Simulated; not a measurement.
# Sr3V2O8 (R-3m): relaxation of cell and ions in Python

A script is to give a relaxation of cell and ions; the system is Sr3V2O8 (R-3m).

Program: the Python package of the program. Level of theory: DFT r2SCAN+U, plane waves, PAW. These are calculated values, not measurements.

**Experimental background.**

“Singlet ground state in the spin-1/2 dimer compound Sr3Cr2O8”, 2007, arxiv:cond-mat/0702309 reports, for a powder of Sr3V2O8 at 300 K: lattice constant a 5.6215 ± 0.0004 Å; lattice constant c 20.1152 ± 0.0015 Å.

How close the calculation comes is told below.

## (1) The structure

The structure is trigonal, space group R-3m (No. 166). Conventional cell: a = 5.621 Å, b = 5.621 Å, c = 20.100 Å, α = 90.00°, β = 90.00°, γ = 120.00°. Sr (site symmetry -3m) is surrounded by 6 O at 2.62 Å. Sr (site symmetry 3m) has 4 O at 2.46 to 2.66 Å as nearest neighbours. V (site symmetry 3m) has 4 O at 1.62 to 1.66 Å as nearest neighbours. O (site symmetry 3m) is surrounded by 1 V at 1.62 Å. O (site symmetry m) is surrounded by 1 V at 1.66 Å.

The script holds or builds the structure itself.

## (2) The script

Input file vcrelax.py:

```python
import dft as az
import matplotlib.pyplot as plt
import numpy as np
from pymatgen.core import Structure
from scipy.ndimage import map_coordinates

def edges_and_angles(cell):
    cell = np.asarray(cell)
    a, b, c = np.linalg.norm(cell, axis=1)
    cosines = cell[1] @ cell[2] / (b * c), cell[0] @ cell[2] / (a * c), cell[0] @ cell[1] / (a * b)
    return (a, b, c, *np.degrees(np.arccos(cosines)))

xtal = (
    az.Lattice.of((2.8107, 1.622758, 6.6999), (-2.8107, 1.622758, 6.6999), (0.0, -3.245517, 6.6999))
    .atom("Sr", (0.0, 0.0, 0.0))
    .atom("Sr", (0.7975, 0.7975, 0.7975))
    .atom("Sr", (0.2025, 0.2025, 0.2025))
    .atom("V", (0.5945, 0.5945, 0.5945), moment=1.0)
    .atom("V", (0.4055, 0.4055, 0.4055), moment=-1.0)
    .atom("O", (0.6749, 0.6749, 0.6749))
    .atom("O", (0.3251, 0.3251, 0.3251))
    .atom("O", (0.7274, 0.2451, 0.7274))
    .atom("O", (0.7274, 0.7274, 0.2451))
    .atom("O", (0.2451, 0.7274, 0.7274))
    .atom("O", (0.2726, 0.7549, 0.2726))
    .atom("O", (0.7549, 0.2726, 0.2726))
    .atom("O", (0.2726, 0.2726, 0.7549))
)

job = (
    xtal.calculation()
    .occupations(az.OccupationsMethod.COLD, width=0.01)
    .kpoints(4)
    .scf(tolerance=1e-07)
    .pseudopotentials("paw")
    .basis(600)
    .hubbard("V", "d", u_eff=5.0)
    .functional(az.Functional.R2SCAN)
    .spin(az.SpinTreatment.COLLINEAR)
    .relax(force_tolerance=0.01, cell=True, stress_tolerance=0.01)
    .density()
)
steps = []


def collect(event):
    if event["event"] == "relax_step":
        steps.append(event["data"])


outcome = job.session().plan().execute(on_event=collect)
report = outcome.report
print("step   energy (eV)     max comp. (eV/A)   P (GPa)  SCF")
for s in steps:
    print(f"{s['step']:4d} {s['lagrangian_ev']:15.5f} {s['allowed_force_max_ev_ang']:12.4f} {s['pressure_gpa']:10.3f} {s['n_scf']:5d}")

first, last = steps[0], steps[-1]
symbols = [site.symbol for site in outcome.lattice.sites]
print(f"energy gained {first['lagrangian_ev'] - last['lagrangian_ev']:.4f} eV in {len(steps) - 1} steps")
for label, vectors in (("before", first["cell_ang"]), ("after", outcome.lattice.cell_ang)):
    print(label, "a b c (A) {:.4f} {:.4f} {:.4f}  angles {:.2f} {:.2f} {:.2f}".format(*edges_and_angles(vectors)), f" V = {abs(np.linalg.det(vectors)):.3f} A^3")
print("final stress xx yy zz (GPa, compression positive):", np.round(np.diag(report["stress_gpa"]), 3) + 0.0)

fig, (top, bottom) = plt.subplots(2, 1, sharex=True, figsize=(4.5, 4))
top.plot([s["lagrangian_ev"] - last["lagrangian_ev"] for s in steps], "o-")
top.set_ylabel("E - E(final) (eV)")
bottom.semilogy([max(s["allowed_force_max_ev_ang"], 1e-6) for s in steps], "s-")
bottom.set(xlabel="step", ylabel="largest force (eV/A)")
fig.tight_layout()
fig.savefig("relax.png", dpi=100)

change = np.array(last["positions_ang"]) @ np.linalg.inv(last["cell_ang"]) - np.array(first["positions_ang"]) @ np.linalg.inv(first["cell_ang"])
moved = np.linalg.norm(change @ np.array(last["cell_ang"]), axis=1)
print("displacement within the cell, strain taken out (A):", " ".join(f"{s}:{d:.3f}" for s, d in zip(symbols, moved)))

energy = report["free_energy_ev"]
print("Sr3V2O8: {:.6f} eV = {:.6f} Ry = {:.6f} Ha".format(energy, energy / 13.605693, energy / 27.211386))
print("Fermi level {:.4f} eV, {} k-points, {} symmetry operations".format(report["fermi_energy_ev"], report["n_kpoints"], report["n_symmetry_ops"]))

final = Structure(outcome.lattice.cell_ang, [s.symbol for s in outcome.lattice.sites], [s.position_frac for s in outcome.lattice.sites])
rho = outcome.density()
total = sum(channel.density_e_per_ang3 for channel in rho.channels[:2])
grid_cell = np.asarray(rho.fft_grid_basis) @ outcome.lattice.cell_ang
partner = min(final.get_neighbors(final[0], 5.0), key=lambda n: n.nn_distance)
line = np.linspace(final[0].coords, partner.coords, 9)
points = (line @ np.linalg.inv(grid_cell)) * rho.dims
values = map_coordinates(total, points.T, order=3, mode="grid-wrap")
print(f"from {final[0].specie} to {partner.specie}, {partner.nn_distance:.3f} A")
for t, value in zip(np.linspace(0, partner.nn_distance, 9), values):
    print(f"{t:7.3f} A  {value:9.4f} e/A^3")
```

## (3) The run

The run is started by

```
$ python vcrelax.py
```

Log, cut to the lines that bear on the results:

```text
[...]
step   energy (eV)     max comp. (eV/A)   P (GPa)  SCF
   1    -21056.32634       4.0197      9.173    22
   2    -21056.72788       1.3413      9.056    16
   3    -21057.04418       0.3776      2.117    15
   4    -21057.07691       0.2053      0.323    14
   5    -21057.07861       0.0613      0.048     9
   6    -21057.07893       0.0402      0.040     8
   7    -21057.07907       0.0112     -0.000     8
   8    -21057.07907       0.0029      0.001     7
   9    -21057.07918       0.0030     -0.003     3
   9    -21057.07918       0.0030     -0.003     3
energy gained 0.7528 eV in 9 steps
before a b c (A) 7.4446 7.4446 7.4446  angles 44.36 44.36 44.36  V = 183.353 A^3
after a b c (A) 7.4428 7.4428 7.4428  angles 44.41 44.41 44.41  V = 183.569 A^3
final stress xx yy zz (GPa, compression positive): [-0.001 -0.001 -0.007]
displacement within the cell, strain taken out (A): Sr:0.000 Sr:0.022 Sr:0.022 V:0.007 V:0.007 O:0.075 O:0.075 O:0.056 O:0.056 O:0.056 O:0.056 O:0.056 O:0.056
Sr3V2O8: -21057.079175 eV = -1547.666787 Ry = -773.833394 Ha
Fermi level 8.6315 eV, 13 k-points, 6 symmetry operations
from Sr to O, 2.609 A
  0.000 A     0.9874 e/A^3
  0.326 A     2.4560 e/A^3
  0.652 A     2.1356 e/A^3
  0.978 A     0.6294 e/A^3
  1.304 A     0.1931 e/A^3
  1.631 A     0.3565 e/A^3
  1.957 A     1.5027 e/A^3
  2.283 A     5.5465 e/A^3
  2.609 A     7.5866 e/A^3
```

(Warnings from the package without file and line, shortened, repeats left out.)

Run time: 25 min. Hardware: 1 thread of Arm Neoverse V1, shared host; peak memory 1.9 GiB.

## (4) What the engine kept of the run

The report of the run holds:

```
                                    item         value
                       SCF cycles in all           127
                         k-points solved            13
                             plane waves          6123
                                   bands            66
                       valence electrons           104
                        free energy (eV)  -21057.07918
                        Fermi level (eV)         8.631
pressure (GPa; positive when compressed)          0.00
```

## (5) Path of the relaxation

The steps of the relaxation:

```csv
step,energy from step 1 (eV/cell),largest force component (eV/Å),pressure (GPa),volume (Å³)
1,0.0000,4.0197,9.17,183.35
2,-0.4015,1.3413,9.06,170.68
3,-0.7178,0.3776,2.12,180.87
4,-0.7506,0.2053,0.32,183.68
5,-0.7523,0.0613,0.05,183.64
6,-0.7526,0.0402,0.04,183.60
7,-0.7527,0.0112,0.00,183.57
8,-0.7527,0.0029,0.00,183.57
9,-0.7528,0.0030,0.00,183.57
9,-0.7528,0.0030,0.00,183.57
```

Step 1 is the start. 

Lengths and angles in the start's conventional setting:

|  | before | after | change |
| --- | --- | --- | --- |
| a (Å) | 5.621 | 5.626 | +0.1 % |
| b (Å) | 5.621 | 5.626 | +0.1 % |
| c (Å) | 20.100 | 20.090 | 0.0 % |
| volume (Å³/atom) | 14.10 | 14.12 | +0.1 % |
| shortest distance (Å) | 1.616 | 1.696 | +5.0 % |
| space group (0.01 Å) | R-3m | R-3m | same |

## (6) Outcome

| quantity | value |
| --- | --- |
| free energy | -21057.0792 eV (-1619.7753 eV/atom) |
| moment, net / absolute | 0.00 / 0.00 μB per cell |
| moves of the relaxation | 7 |
| energy gained (ahead of the last change of basis) | 57.9 meV/atom |
| last largest force component | 0.0030 eV/Å |
| relaxed conventional cell | a = 5.626 Å, b = 5.626 Å, c = 20.090 Å, α = 90.00°, β = 90.00°, γ = 120.00° |
| space group at the end | R-3m |

A measured lattice constant a of Sr3V2O8 is 5.6215 Å (300 K; powder; “Singlet ground state in the spin-1/2 dimer compound Sr3Cr2O8”, 2007, arxiv:cond-mat/0702309); the calculated 5.626 Å misses it by +0.1 %. A measured lattice constant c of Sr3V2O8 is 20.1152 Å (300 K; powder; “Singlet ground state in the spin-1/2 dimer compound Sr3Cr2O8”, 2007, arxiv:cond-mat/0702309); the calculated 20.090 Å misses it by -0.1 %. That is the cell relaxed with r2SCAN+U, without thermal expansion or zero-point motion. Over 7 moves the cell grew by 0.1 % in volume, and the space group stayed R-3m. The starting moments died away: the state reached is non-magnetic. A total without «per atom» is that of the cell as typed. The SCF left the order of moments it started from; the moments printed are the state reached. An absolute Fermi energy rests on an arbitrary zero of the periodic potential and has no direct meaning. Energies along a relaxation are free energies. Rows at an unchanged volume are solved on a plane-wave basis chosen afresh for that cell, so the energy jumps there and such rows are no steps of the walk. The fields are valence quantities on the plane-wave grid; their values near the nuclei depend on the potentials. The starting moments were not kept in at least one run, so it stands on a weaker or other magnetic state than the one typed.
